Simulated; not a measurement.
**WSe2: Ga on a W site**

Aim: put Ga on a W site into a supercell of WSe2 (P-3m1 host), relax it, and see where its spin, its levels and any extra charge sit.

Method: DFT PBE, scalar-relativistic, plane waves, PAW.

### 1 The structure to begin with

The structure is trigonal, space group P-3m1 (No. 164). Conventional cell: a = 3.318 Å, b = 3.318 Å, c = 24.069 Å, α = 90.00°, β = 90.00°, γ = 120.00°. Around W (site symmetry 3m) lie 6 Se at 2.54 Å. Se (site symmetry 3m) is surrounded by 3 W at 2.54 Å.

Coordinates:

```
CELL_PARAMETERS angstrom
9.95356 0.00000 0.00000
-4.97678 8.62004 0.00000
0.00000 0.00000 24.06852
ATOMIC_POSITIONS crystal
W 0.22222 0.11111 0.14154
W 0.22222 0.44444 0.14154
W 0.22222 0.77778 0.14154
W 0.55556 0.11111 0.14154
W 0.55556 0.44444 0.14154
W 0.55556 0.77778 0.14154
W 0.88889 0.11111 0.14154
W 0.88889 0.44444 0.14154
W 0.88889 0.77778 0.14154
W 0.11111 0.22222 0.85846
W 0.11111 0.55556 0.85846
W 0.11111 0.88889 0.85846
W 0.44444 0.22222 0.85846
W 0.44444 0.55556 0.85846
W 0.44444 0.88889 0.85846
W 0.77778 0.22222 0.85846
W 0.77778 0.55556 0.85846
W 0.77778 0.88889 0.85846
Se 0.11111 0.22222 0.21059
Se 0.11111 0.55556 0.21059
Se 0.11111 0.88889 0.21059
Se 0.44444 0.22222 0.21059
Se 0.44444 0.55556 0.21059
Se 0.44444 0.88889 0.21059
Se 0.77778 0.22222 0.21059
Se 0.77778 0.55556 0.21059
Se 0.77778 0.88889 0.21059
Se 0.22222 0.11111 0.92756
Se 0.22222 0.44444 0.92756
Se 0.22222 0.77778 0.92756
Se 0.55556 0.11111 0.92756
Se 0.55556 0.44444 0.92756
Se 0.55556 0.77778 0.92756
Se 0.88889 0.11111 0.92756
Se 0.88889 0.44444 0.92756
Se 0.88889 0.77778 0.92756
Se 0.11111 0.22222 0.07244
Se 0.11111 0.55556 0.07244
Se 0.11111 0.88889 0.07244
Se 0.44444 0.22222 0.07244
Se 0.44444 0.55556 0.07244
Se 0.44444 0.88889 0.07244
Se 0.77778 0.22222 0.07244
Se 0.77778 0.55556 0.07244
Se 0.77778 0.88889 0.07244
Se 0.22222 0.11111 0.78941
Se 0.22222 0.44444 0.78941
Se 0.22222 0.77778 0.78941
Se 0.55556 0.11111 0.78941
Se 0.55556 0.44444 0.78941
Se 0.55556 0.77778 0.78941
Se 0.88889 0.11111 0.78941
Se 0.88889 0.44444 0.78941
Se 0.88889 0.77778 0.78941
```

The runs take a perfect supercell of 54 atoms; the defect goes to fractional position (0.222, 0.111, 0.141).

### 2 The perfect supercell

File input.yaml:

```yaml
crystal:
  lattice:
    - [9.95356, 0.0, 0.0]
    - [-4.97678, 8.620036, 0.0]
    - [0.0, 0.0, 24.068519]
  atoms:
    - { symbol: W, position: [0.222222, 0.111111, 0.141538] }
    - { symbol: W, position: [0.222222, 0.444444, 0.141538] }
    - { symbol: W, position: [0.222222, 0.777778, 0.141538] }
    - { symbol: W, position: [0.555556, 0.111111, 0.141538] }
    - { symbol: W, position: [0.555556, 0.444444, 0.141538] }
    - { symbol: W, position: [0.555556, 0.777778, 0.141538] }
    - { symbol: W, position: [0.888889, 0.111111, 0.141538] }
    - { symbol: W, position: [0.888889, 0.444444, 0.141538] }
    - { symbol: W, position: [0.888889, 0.777778, 0.141538] }
    - { symbol: W, position: [0.111111, 0.222222, 0.858462] }
    - { symbol: W, position: [0.111111, 0.555556, 0.858462] }
    - { symbol: W, position: [0.111111, 0.888889, 0.858462] }
    - { symbol: W, position: [0.444444, 0.222222, 0.858462] }
    - { symbol: W, position: [0.444444, 0.555556, 0.858462] }
    - { symbol: W, position: [0.444444, 0.888889, 0.858462] }
    - { symbol: W, position: [0.777778, 0.222222, 0.858462] }
    - { symbol: W, position: [0.777778, 0.555556, 0.858462] }
    - { symbol: W, position: [0.777778, 0.888889, 0.858462] }
    - { symbol: Se, position: [0.111111, 0.222222, 0.210594] }
    - { symbol: Se, position: [0.111111, 0.555556, 0.210594] }
    - { symbol: Se, position: [0.111111, 0.888889, 0.210594] }
    - { symbol: Se, position: [0.444444, 0.222222, 0.210594] }
    - { symbol: Se, position: [0.444444, 0.555556, 0.210594] }
    - { symbol: Se, position: [0.444444, 0.888889, 0.210594] }
    - { symbol: Se, position: [0.777778, 0.222222, 0.210594] }
    - { symbol: Se, position: [0.777778, 0.555556, 0.210594] }
    - { symbol: Se, position: [0.777778, 0.888889, 0.210594] }
    - { symbol: Se, position: [0.222222, 0.111111, 0.927562] }
    - { symbol: Se, position: [0.222222, 0.444444, 0.927562] }
    - { symbol: Se, position: [0.222222, 0.777778, 0.927562] }
    - { symbol: Se, position: [0.555556, 0.111111, 0.927562] }
    - { symbol: Se, position: [0.555556, 0.444444, 0.927562] }
    - { symbol: Se, position: [0.555556, 0.777778, 0.927562] }
    - { symbol: Se, position: [0.888889, 0.111111, 0.927562] }
    - { symbol: Se, position: [0.888889, 0.444444, 0.927562] }
    - { symbol: Se, position: [0.888889, 0.777778, 0.927562] }
    - { symbol: Se, position: [0.111111, 0.222222, 0.072438] }
    - { symbol: Se, position: [0.111111, 0.555556, 0.072438] }
    - { symbol: Se, position: [0.111111, 0.888889, 0.072438] }
    - { symbol: Se, position: [0.444444, 0.222222, 0.072438] }
    - { symbol: Se, position: [0.444444, 0.555556, 0.072438] }
    - { symbol: Se, position: [0.444444, 0.888889, 0.072438] }
    - { symbol: Se, position: [0.777778, 0.222222, 0.072438] }
    - { symbol: Se, position: [0.777778, 0.555556, 0.072438] }
    - { symbol: Se, position: [0.777778, 0.888889, 0.072438] }
    - { symbol: Se, position: [0.222222, 0.111111, 0.789406] }
    - { symbol: Se, position: [0.222222, 0.444444, 0.789406] }
    - { symbol: Se, position: [0.222222, 0.777778, 0.789406] }
    - { symbol: Se, position: [0.555556, 0.111111, 0.789406] }
    - { symbol: Se, position: [0.555556, 0.444444, 0.789406] }
    - { symbol: Se, position: [0.555556, 0.777778, 0.789406] }
    - { symbol: Se, position: [0.888889, 0.111111, 0.789406] }
    - { symbol: Se, position: [0.888889, 0.444444, 0.789406] }
    - { symbol: Se, position: [0.888889, 0.777778, 0.789406] }
basis:
  ecutwfc: 420
  fft_grid_basis: typed
kpoints:
  mp_grid: { grid: [3, 3, 1] }
hamiltonian:
  xc: pbe
  pseudopotentials: { kind: paw }
scf:
  occupations: { method: gaussian, width: 0.05 }
output:
  forces: true
  stress: false
  eigenvalues: true
  bader: false
  write_density: true
  volumetric_format: npy
```

Launch:

```
dft run input.yaml --threads 8 --pin off --max-ram 16384MiB --backend cpu --events-out ev --progress --plain --runs-dir out
```

Log, cut to the lines that bear on the results:

```text
Warning: the atoms were moved onto the symmetric positions of the space group found under crystal.symmetry.tolerance 1.0e-5 (fractional; no operation is sought that the atoms, as they stand in a round, miss by more than twice it, and no atom is moved by as much as it), and the run uses [...]
Warning: RAYON_NUM_THREADS=8 ignored (pool sized by the plan → 8); use --threads N
[...]
Pseudopotentials: kind: paw
Pseudopotential: W, paw, valence charge 14, recommended cutoff 420 eV (normal), W.paw
Pseudopotential: Se, paw, valence charge 16, recommended cutoff 420 eV (normal), Se.paw
Functional definition: PBE
[...]
Crystal: 54 atoms, lattice volume = 2065.080 Å³
Basis set: ecut = 420 eV, 40437 PW (Γ), exchange–correlation on 144×144×324 points (8 copies of the dense FFT grid, shifted against one another)
[...]
k-points: 3 of 9
[...]
SCF iter   1: F=—  HF=-383843.645573 eV  |F-HF|=—  |Δ(HF+E_count)|=         —  Δρ=3.46e-3  dr2=4.60e-1  ethr=1.77e-3  ⟨swp⟩=7.3  Hψ=5778  notcnv=0  defer=13
[...]
SCF iter   9: F=-383843.715898 eV  HF=-383843.715898 eV  |F-HF|=2.22e-8  |Δ(HF+E_count)|=   2.63e-7  Δρ=6.34e-7  dr2=1.47e-8  ethr=1.21e-11  ⟨swp⟩=11.3  Hψ=6221  notcnv=0
[...]
SCF converged after 9 iterations
Free energy (F): -383843.715898 eV
[...]
E sigma→0 (E₀):  -383843.715898 eV
Fermi energy:    5.079667 eV
[...]
--- Forces (eV/Å), atoms counted from 1 ---
  atom   1  W      0.00000000     0.00000000     0.00540496
  atom   2  W      0.00000000    -0.00000000     0.00540496
  atom   3  W     -0.00000000     0.00000000     0.00540496
  atom   4  W      0.00000000     0.00000000     0.00540496
  atom   5  W     -0.00000000     0.00000000     0.00540496
  atom   6  W      0.00000000     0.00000000     0.00540496
  atom   7  W     -0.00000000     0.00000000     0.00540496
  atom   8  W     -0.00000000     0.00000000     0.00540496
[...]
--- Band table (eV) ---
[...]
```

It took 16 s on 8 threads of Intel Xeon 6975P-C (Granite Rapids), shared host; peak memory 12 GiB.

[end of part 1 of 4]
